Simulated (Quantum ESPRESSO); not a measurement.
# InPt (R-3m) in Quantum ESPRESSO: reference runs

How does InPt come out in PBEsol? The cell is run as given and disturbed, then over a range of volumes.

Everything below comes from runs of Quantum ESPRESSO 7.5. Logs are shortened: lines on timing, memory, paths and dates and some standing lists are left out, and cuts for length are marked.

### Step 1. The structure

The structure is trigonal, space group R-3m (No. 166). The conventional cell has a = 3.165 Å, b = 3.165 Å, c = 12.986 Å, α = 90.00°, β = 90.00°, γ = 120.00°. Pt (site symmetry -3m) is surrounded by 6 In at 2.83 Å and 6 Pt at 3.16 Å. In (site symmetry -3m) is surrounded by 6 Pt at 2.83 Å and 6 In at 3.16 Å.

The cell comes from a database or a generator and needn't be the stable form of this composition.

### Step 2. Single point, PBEsol

File pw.in:

```
&CONTROL
  calculation = 'scf'
  prefix = 'pwscf'
  outdir = './tmp'
  pseudo_dir = './pseudo'
  tprnfor = .true.
  tstress = .true.
  disk_io = 'low'
/
&SYSTEM
  ibrav = 0
  celldm(1) = 8
  nat = 2
  ntyp = 2
  ecutwfc = 56
  ecutrho = 448
  nbnd = 22
  occupations = 'smearing'
  smearing = 'fd'
  degauss = 0.00367493
/
&ELECTRONS
  conv_thr = 4d-10
  electron_maxstep = 120
  mixing_beta = 0.5
/
ATOMIC_SPECIES
Pt   195.0840 pt_pbesol_v1.4.uspp.F.UPF
In   114.8180 in_pbesol_v1.4.uspp.F.UPF
CELL_PARAMETERS alat
  0.3737979992562   0.2158123754850   1.0224917008693
 -0.3737979992562   0.2158123754850   1.0224917008693
  0.0000000000000  -0.4316247509936   1.0224917008693
ATOMIC_POSITIONS crystal
Pt     0.0000000000    0.0000000000    0.0000000000
In     0.5000000000    0.5000000000    0.5000000000
K_POINTS automatic
10 10 10 0 0 0
```

File pp_density.in:

```
&INPUTPP
  prefix = 'pwscf'
  outdir = './tmp'
  filplot = 'density.dat'
  plot_num = 0
/
&PLOT
  nfile = 1
  filepp(1) = 'density.dat'
  iflag = 3
  output_format = 6
  fileout = 'density.cube'
/
```

File pp_potential.in:

```
&INPUTPP
  prefix = 'pwscf'
  outdir = './tmp'
  filplot = 'potential.dat'
  plot_num = 11
/
&PLOT
  nfile = 1
  filepp(1) = 'potential.dat'
  iflag = 3
  output_format = 6
  fileout = 'potential.cube'
/
```

Potentials or basis: GBRV 1.5 PBEsol.

Run with:

```console
OMP_NUM_THREADS=1 mpirun -n 2 pw.x -nk 2 -in pw.in > pw.out
OMP_NUM_THREADS=1 mpirun -n 1 pp.x -in pp_density.in > pp_density.out
OMP_NUM_THREADS=1 mpirun -n 1 pp.x -in pp_potential.in > pp_potential.out
```

pw.out:

```text
This program is part of the open-source Quantum ESPRESSO suite
     for quantum simulation of materials; please cite
[... 6 lines left out ...]
     using ibrav=0 with symmetry is DISCOURAGED, use correct ibrav instead

     K-points division:     npool     =       2
     Subspace diagonalization in iterative solution of the eigenvalue problem:
     a serial algorithm will be used

     G-vector sticks info
     --------------------
     sticks:   dense  smooth     PW     G-vecs:    dense   smooth      PW
     Sum        1785     893    295                40465    14415    2717

     Using Slab Decomposition

     bravais-lattice index     =            0
     lattice parameter (alat)  =       8.0000  a.u.
     unit-cell volume          =     253.3928 (a.u.)^3
     number of atoms/cell      =            2
     number of atomic types    =            2
     number of electrons       =        29.00
     number of Kohn-Sham states=           22
     kinetic-energy cutoff     =      56.0000  Ry
     charge density cutoff     =     448.0000  Ry
     scf convergence threshold =      4.0E-10
     mixing beta               =       0.5000
     number of iterations used =            8  plain     mixing
     Exchange-correlation= SLA  PW   PSX  PSC
                           (   1   4  10   8   0   0   0)

     celldm(1)=   8.000000  celldm(2)=   0.000000  celldm(3)=   0.000000
     celldm(4)=   0.000000  celldm(5)=   0.000000  celldm(6)=   0.000000

     crystal axes: (cart. coord. in units of alat)
               a(1) = (   0.373798   0.215812   1.022492 )
               a(2) = (  -0.373798   0.215812   1.022492 )
               a(3) = (   0.000000  -0.431625   1.022492 )

     reciprocal axes: (cart. coord. in units 2 pi/alat)
               b(1) = (  1.337621  0.772276  0.326001 )
               b(2) = ( -1.337621  0.772276  0.326001 )
               b(3) = (  0.000000 -1.544552  0.326001 )

     PseudoPot. # 1 for Pt read from file:
     pt_pbesol_v1.4.uspp.F.UPF
     Pseudo is Ultrasoft + core correction, Zval = 16.0
     Generated by new atomic code, or converted to UPF format
     Using radial grid of  985 points,  6 beta functions with:
                l(1) =   0
                l(2) =   0
                l(3) =   1
                l(4) =   1
                l(5) =   2
                l(6) =   2
     Q(r) pseudized with  8 coefficients,  rinner =    1.300   1.300   1.300
                                                       1.300   1.300

     PseudoPot. # 2 for In read from file:
     in_pbesol_v1.4.uspp.F.UPF
     Pseudo is Ultrasoft + core correction, Zval = 13.0
     Generated by new atomic code, or converted to UPF format
     Using radial grid of  889 points,  6 beta functions with:
                l(1) =   0
                l(2) =   0
                l(3) =   1
                l(4) =   1
                l(5) =   2
                l(6) =   2
     Q(r) pseudized with  6 coefficients,  rinner =    1.400   1.400   1.400
                                                       1.400   1.400

     atomic species   valence    mass     pseudopotential
     Pt               16.00   195.08400     Pt( 1.00)
     In               13.00   114.81800     In( 1.00)

     12 Sym. Ops., with inversion, found

   Cartesian axes

     site n.     atom                  positions (alat units)
         1        Pt     tau(   1) = (   0.0000000   0.0000000   0.0000000  )
         2        In     tau(   2) = (   0.0000000  -0.0000000   1.5337376  )

     number of k points=   116  Fermi-Dirac smearing, width (Ry)=  0.0037

     Number of k-points >= 100: set verbosity='high' to print them.

     Dense  grid:    40465 G-vectors     FFT dimensions: (  60,  60,  60)

     Smooth grid:    14415 G-vectors     FFT dimensions: (  45,  45,  45)

     Initial potential from superposition of free atoms

     starting charge      27.0000, renormalised to      29.0000

     negative rho (up, down):  1.948E-01 0.000E+00
     Starting wfcs are   21 randomized atomic wfcs +    1 random wfcs

     Self-consistent Calculation

     iteration #  1     ecut=    56.00 Ry     beta= 0.50
     Davidson diagonalization with overlap
     ethr =  1.00E-02,  avg # of iterations =  5.3

     negative rho (up, down):  1.689E-01 0.000E+00

     total energy              =    -340.94826927 Ry
     estimated scf accuracy    <       7.10274646 Ry

     iteration #  2     ecut=    56.00 Ry     beta= 0.50
     Davidson diagonalization with overlap
     ethr =  1.00E-02,  avg # of iterations =  2.1

     negative rho (up, down):  1.748E-01 0.000E+00

     total energy              =    -343.22431885 Ry
     estimated scf accuracy    <       4.13575287 Ry

     iteration #  3     ecut=    56.00 Ry     beta= 0.50
     Davidson diagonalization with overlap
     ethr =  1.00E-02,  avg # of iterations =  1.8

     negative rho (up, down):  1.744E-01 0.000E+00

     total energy              =    -343.76375105 Ry
     estimated scf accuracy    <       0.06765148 Ry

     iteration #  4     ecut=    56.00 Ry     beta= 0.50
     Davidson diagonalization with overlap
     ethr =  2.33E-04,  avg # of iterations =  2.6

     negative rho (up, down):  1.739E-01 0.000E+00

     total energy              =    -343.77785471 Ry
     estimated scf accuracy    <       0.00417887 Ry

     iteration #  5     ecut=    56.00 Ry     beta= 0.50
     Davidson diagonalization with overlap
     ethr =  1.44E-05,  avg # of iterations =  6.0

     negative rho (up, down):  1.743E-01 0.000E+00

     total energy              =    -343.77846398 Ry
     estimated scf accuracy    <       0.00097327 Ry

     iteration #  6     ecut=    56.00 Ry     beta= 0.50
     Davidson diagonalization with overlap
     ethr =  3.36E-06,  avg # of iterations =  3.4

     negative rho (up, down):  1.742E-01 0.000E+00

     total energy              =    -343.77870539 Ry
     estimated scf accuracy    <       0.00035288 Ry

     iteration #  7     ecut=    56.00 Ry     beta= 0.50
     Davidson diagonalization with overlap
     ethr =  1.22E-06,  avg # of iterations =  2.1

     negative rho (up, down):  1.742E-01 0.000E+00

     total energy              =    -343.77878443 Ry
     estimated scf accuracy    <       0.00001954 Ry

     iteration #  8     ecut=    56.00 Ry     beta= 0.50
     Davidson diagonalization with overlap
     ethr =  6.74E-08,  avg # of iterations =  1.4

     negative rho (up, down):  1.743E-01 0.000E+00

     total energy              =    -343.77878777 Ry
     estimated scf accuracy    <       0.00000005 Ry

     iteration #  9     ecut=    56.00 Ry     beta= 0.50
     Davidson diagonalization with overlap
     ethr =  1.84E-10,  avg # of iterations =  4.3

     negative rho (up, down):  1.743E-01 0.000E+00

     total energy              =    -343.77878784 Ry
     estimated scf accuracy    <       0.00000003 Ry

     iteration # 10     ecut=    56.00 Ry     beta= 0.50
     Davidson diagonalization with overlap
     ethr =  9.84E-11,  avg # of iterations =  2.0

     negative rho (up, down):  1.743E-01 0.000E+00

     total energy              =    -343.77878785 Ry
     estimated scf accuracy    <       0.00000001 Ry

     iteration # 11     ecut=    56.00 Ry     beta= 0.50
     Davidson diagonalization with overlap
     ethr =  3.83E-11,  avg # of iterations =  1.5

     negative rho (up, down):  1.743E-01 0.000E+00

     End of self-consistent calculation

     Number of k-points >= 100: set verbosity='high' to print the bands.

     the Fermi energy is    16.1400 ev

!    total energy              =    -343.77878785 Ry
     estimated scf accuracy    <          1.9E-11 Ry
     smearing contrib. (-TS)   =      -0.00054813 Ry
     internal energy E=F+TS    =    -343.77823971 Ry

     The total energy is F=E-TS. E is the sum of the following terms:
     one-electron contribution =     -64.31388119 Ry
     hartree contribution      =      56.92598513 Ry
     xc contribution           =     -94.12123773 Ry
     ewald contribution        =    -242.26910591 Ry

     convergence has been achieved in  11 iterations

     negative rho (up, down):  1.743E-01 0.000E+00

     Forces acting on atoms (cartesian axes, Ry/au):

     atom    1 type  1   force =     0.00000000   -0.00000000   -0.00000000
     atom    2 type  2   force =     0.00000000   -0.00000000   -0.00000000

     Total force =     0.000000     Total SCF correction =     0.000000

     Computing stress (Cartesian axis) and pressure

     negative rho (up, down):  1.743E-01 0.000E+00
          total   stress  (Ry/bohr**3)                   (kbar)     P=      -74.56
  -0.00049418   0.00000000  -0.00000000          -72.70        0.00       -0.00
  -0.00000000  -0.00049418  -0.00000000           -0.00      -72.70       -0.00
   0.00000000  -0.00000000  -0.00053222            0.00       -0.00      -78.29

=------------------------------------------------------------------------------=
   JOB DONE.
=------------------------------------------------------------------------------=
```

Run time: 79 s. Hardware: 2 MPI ranks of Arm Neoverse V2, shared host; peak memory 0.32 GiB.

What came out:

```
Free energy            : -4677.3487 eV
Pressure               : -7.5 GPa
Band gap on the k mesh : none (metal or under the smearing width)
```

### Step 3. Single point, PBEsol, 17.65 Å³/atom

Edit pw.in of step 2 so:

```diff
@@ -7,3 +7,3 @@
   tstress = .true.
-  disk_io = 'low'
+  disk_io = 'nowf'
 /
@@ -11,3 +11,2 @@
   ibrav = 0
-  celldm(1) = 8
   nat = 2
@@ -29,6 +28,6 @@
 In   114.8180 in_pbesol_v1.4.uspp.F.UPF
-CELL_PARAMETERS alat
-  0.3737979992562   0.2158123754850   1.0224917008693
- -0.3737979992562   0.2158123754850   1.0224917008693
-  0.0000000000000  -0.4316247509936   1.0224917008693
+CELL_PARAMETERS angstrom
+   1.5501392409    0.8949733080    4.2402701784
+  -1.5501392409    0.8949733080    4.2402701784
+   0.0000000000   -1.7899466160    4.2402701784
 ATOMIC_POSITIONS crystal
```

Potentials or basis: GBRV 1.5 PBEsol.

Run with:

```console
OMP_NUM_THREADS=1 mpirun -n 2 pw.x -nk 2 -in pw.in > pw.out
```

It took 76 s on 2 MPI ranks of Arm Neoverse V2, shared host; peak memory 0.32 GiB.

Results (log left out):

- Free energy: -4677.3941 eV
- Pressure: 1.0 GPa
- Band gap on the k mesh: none (metal or under the smearing width)

### Step 4. Single point, PBEsol, 18.02 Å³/atom

Edit pw.in of step 3 so:

```diff
@@ -29,5 +29,5 @@
 CELL_PARAMETERS angstrom
-   1.5501392409    0.8949733080    4.2402701784
-  -1.5501392409    0.8949733080    4.2402701784
-   0.0000000000   -1.7899466160    4.2402701784
+   1.5610560741    0.9012761446    4.2701322199
+  -1.5610560741    0.9012761446    4.2701322199
+   0.0000000000   -1.8025522892    4.2701322199
 ATOMIC_POSITIONS crystal
```

Potentials or basis: GBRV 1.5 PBEsol.

Run with:

```console
OMP_NUM_THREADS=1 mpirun -n 2 pw.x -nk 2 -in pw.in > pw.out
```

pw.out:

```text
This program is part of the open-source Quantum ESPRESSO suite
     for quantum simulation of materials; please cite
[... 6 lines left out ...]
     using ibrav=0 with symmetry is DISCOURAGED, use correct ibrav instead

     K-points division:     npool     =       2
     Subspace diagonalization in iterative solution of the eigenvalue problem:
     a serial algorithm will be used

     G-vector sticks info
     --------------------
     sticks:   dense  smooth     PW     G-vecs:    dense   smooth      PW
     Sum        1729     861    283                38977    13713    2561

     Using Slab Decomposition

     bravais-lattice index     =            0
     lattice parameter (alat)  =       8.7589  a.u.
     unit-cell volume          =     243.2571 (a.u.)^3
     number of atoms/cell      =            2
     number of atomic types    =            2
     number of electrons       =        29.00
     number of Kohn-Sham states=           22
     kinetic-energy cutoff     =      56.0000  Ry
     charge density cutoff     =     448.0000  Ry
     scf convergence threshold =      4.0E-10
     mixing beta               =       0.5000
     number of iterations used =            8  plain     mixing
     Exchange-correlation= SLA  PW   PSX  PSC
                           (   1   4  10   8   0   0   0)

     celldm(1)=   8.758880  celldm(2)=   0.000000  celldm(3)=   0.000000
     celldm(4)=   0.000000  celldm(5)=   0.000000  celldm(6)=   0.000000

     crystal axes: (cart. coord. in units of alat)
[... 42 lines left out ...]

   Cartesian axes

     site n.     atom                  positions (alat units)
         1        Pt     tau(   1) = (   0.0000000   0.0000000   0.0000000  )
         2        In     tau(   2) = (   0.0000000   0.0000000   1.3819198  )

     number of k points=   116  Fermi-Dirac smearing, width (Ry)=  0.0037

     Number of k-points >= 100: set verbosity='high' to print them.

     Dense  grid:    38977 G-vectors     FFT dimensions: (  60,  60,  60)

     Smooth grid:    13713 G-vectors     FFT dimensions: (  45,  45,  45)

     Initial potential from superposition of free atoms

     starting charge      27.0000, renormalised to      29.0000

     negative rho (up, down):  1.948E-01 0.000E+00
     Starting wfcs are   21 randomized atomic wfcs +    1 random wfcs

     Self-consistent Calculation

     iteration #  1     ecut=    56.00 Ry     beta= 0.50
     Davidson diagonalization with overlap
     ethr =  1.00E-02,  avg # of iterations =  5.3

     negative rho (up, down):  1.691E-01 0.000E+00
[... 85 lines left out ...]
     iteration # 11     ecut=    56.00 Ry     beta= 0.50
     Davidson diagonalization with overlap
     ethr =  2.90E-11,  avg # of iterations =  1.7

     negative rho (up, down):  1.738E-01 0.000E+00

     End of self-consistent calculation

     Number of k-points >= 100: set verbosity='high' to print the bands.

     the Fermi energy is    17.0488 ev

!    total energy              =    -343.78201100 Ry
     estimated scf accuracy    <          1.5E-11 Ry
     smearing contrib. (-TS)   =      -0.00048371 Ry
     internal energy E=F+TS    =    -343.78152729 Ry

     The total energy is F=E-TS. E is the sum of the following terms:
     one-electron contribution =     -59.28509066 Ry
     hartree contribution      =      55.28134446 Ry
     xc contribution           =     -94.18950785 Ry
     ewald contribution        =    -245.58827324 Ry

     convergence has been achieved in  11 iterations

     negative rho (up, down):  1.738E-01 0.000E+00

     Forces acting on atoms (cartesian axes, Ry/au):

     atom    1 type  1   force =    -0.00000000    0.00000000    0.00000000
     atom    2 type  2   force =    -0.00000000    0.00000000    0.00000000

     Total force =     0.000000     Total SCF correction =     0.000000

     Computing stress (Cartesian axis) and pressure

     negative rho (up, down):  1.738E-01 0.000E+00
          total   stress  (Ry/bohr**3)                   (kbar)     P=      -21.83
  -0.00017671   0.00000000   0.00000000          -25.99        0.00        0.00
  -0.00000000  -0.00017671   0.00000000           -0.00      -25.99        0.00
   0.00000000   0.00000000  -0.00009184            0.00        0.00      -13.51

=------------------------------------------------------------------------------=
   JOB DONE.
=------------------------------------------------------------------------------=
```

Run time: 76 s. Hardware: 2 MPI ranks of Arm Neoverse V2, shared host; peak memory 0.32 GiB.

What came out:

- Free energy: -4677.3925 eV
- Pressure: -2.2 GPa
- Band gap on the k mesh: none (metal or under the smearing width)

### Step 5. Single point, PBEsol, 18.40 Å³/atom

Edit pw.in of step 4 so:

```diff
@@ -29,5 +29,5 @@
 CELL_PARAMETERS angstrom
-   1.5610560741    0.9012761446    4.2701322199
-  -1.5610560741    0.9012761446    4.2701322199
-   0.0000000000   -1.8025522892    4.2701322199
+   1.5718223183    0.9074920385    4.2995823382
+  -1.5718223183    0.9074920385    4.2995823382
+   0.0000000000   -1.8149840772    4.2995823382
 ATOMIC_POSITIONS crystal
```

Run with:

```console
OMP_NUM_THREADS=1 mpirun -n 2 pw.x -nk 2 -in pw.in > pw.out
```

Run time: 81 s. Hardware: 2 MPI ranks of Arm Neoverse V2, shared host; peak memory 0.32 GiB.

It converged, with:

| Quantity | Value |
| --- | --- |
| Free energy | -4677.3768 eV |
| Pressure | -5.0 GPa |
| Band gap on the k mesh | none (metal or under the smearing width) |

### Step 6. Single point, PBEsol, 18.77 Å³/atom

Edit pw.in of step 5 so:

```diff
@@ -29,5 +29,5 @@
 CELL_PARAMETERS angstrom
-   1.5718223183    0.9074920385    4.2995823382
-  -1.5718223183    0.9074920385    4.2995823382
-   0.0000000000   -1.8149840772    4.2995823382
+   1.5824430615    0.9136239275    4.3286344515
+  -1.5824430615    0.9136239275    4.3286344515
+   0.0000000000   -1.8272478551    4.3286344515
 ATOMIC_POSITIONS crystal
```

Potentials or basis: GBRV 1.5 PBEsol.

Run with:

```console
OMP_NUM_THREADS=1 mpirun -n 2 pw.x -nk 2 -in pw.in > pw.out
```

Run time: 79 s. Hardware: 2 MPI ranks of Arm Neoverse V2, shared host; peak memory 0.32 GiB.

It converged, with:

- Free energy: -4677.3487 eV
- Pressure: -7.5 GPa
- Band gap on the k mesh: none (metal or under the smearing width)

### Step 7. Single point, PBEsol, 19.15 Å³/atom

Edit pw.in of step 6 so:

```diff
@@ -29,5 +29,5 @@
 CELL_PARAMETERS angstrom
-   1.5824430615    0.9136239275    4.3286344515
-  -1.5824430615    0.9136239275    4.3286344515
-   0.0000000000   -1.8272478551    4.3286344515
+   1.5929231223    0.9196745934    4.3573017403
+  -1.5929231223    0.9196745934    4.3573017403
+   0.0000000000   -1.8393491869    4.3573017403
 ATOMIC_POSITIONS crystal
```

Run with:

```console
OMP_NUM_THREADS=1 mpirun -n 2 pw.x -nk 2 -in pw.in > pw.out
```

Run time: 80 s. Hardware: 2 MPI ranks of Arm Neoverse V2, shared host; peak memory 0.34 GiB.

It converged, with:

```
Free energy            : -4677.3098 eV
Pressure               : -9.6 GPa
Band gap on the k mesh : none (metal or under the smearing width)
```

### Step 8. Single point, PBEsol, 19.53 Å³/atom

Edit pw.in of step 7 so:

```diff
@@ -29,5 +29,5 @@
 CELL_PARAMETERS angstrom
-   1.5929231223    0.9196745934    4.3573017403
-  -1.5929231223    0.9196745934    4.3573017403
-   0.0000000000   -1.8393491869    4.3573017403
+   1.6032670688    0.9256466737    4.3855967002
+  -1.6032670688    0.9256466737    4.3855967002
+   0.0000000000   -1.8512933475    4.3855967002
 ATOMIC_POSITIONS crystal
```

Run with:

```console
OMP_NUM_THREADS=1 mpirun -n 2 pw.x -nk 2 -in pw.in > pw.out
```

Wall time 72 s (2 MPI ranks of Arm Neoverse V2, shared host); peak memory 0.34 GiB.

It converged, with:

- Free energy: -4677.2615 eV
- Pressure: -11.4 GPa
- Band gap on the k mesh: none (metal or under the smearing width)

### Step 9. Single point, PBEsol, 19.90 Å³/atom

Edit pw.in of step 8 so:

```diff
@@ -29,5 +29,5 @@
 CELL_PARAMETERS angstrom
-   1.6032670688    0.9256466737    4.3855967002
-  -1.6032670688    0.9256466737    4.3855967002
-   0.0000000000   -1.8512933475    4.3855967002
+   1.6134792363    0.9315426714    4.4135311903
+  -1.6134792363    0.9315426714    4.4135311903
+   0.0000000000   -1.8630853428    4.4135311903
 ATOMIC_POSITIONS crystal
```

Potentials or basis: GBRV 1.5 PBEsol.

Run with:

```console
OMP_NUM_THREADS=1 mpirun -n 2 pw.x -nk 2 -in pw.in > pw.out
```

Wall time 73 s (2 MPI ranks of Arm Neoverse V2, shared host); peak memory 0.34 GiB.

The run converged. Its results:

```yaml
Free_energy: -4677.2051 eV
Pressure: -13.1 GPa
Band_gap_on_the_k_mesh: none (metal or under the smearing width)
```

(Continued in part 2 of 2.)
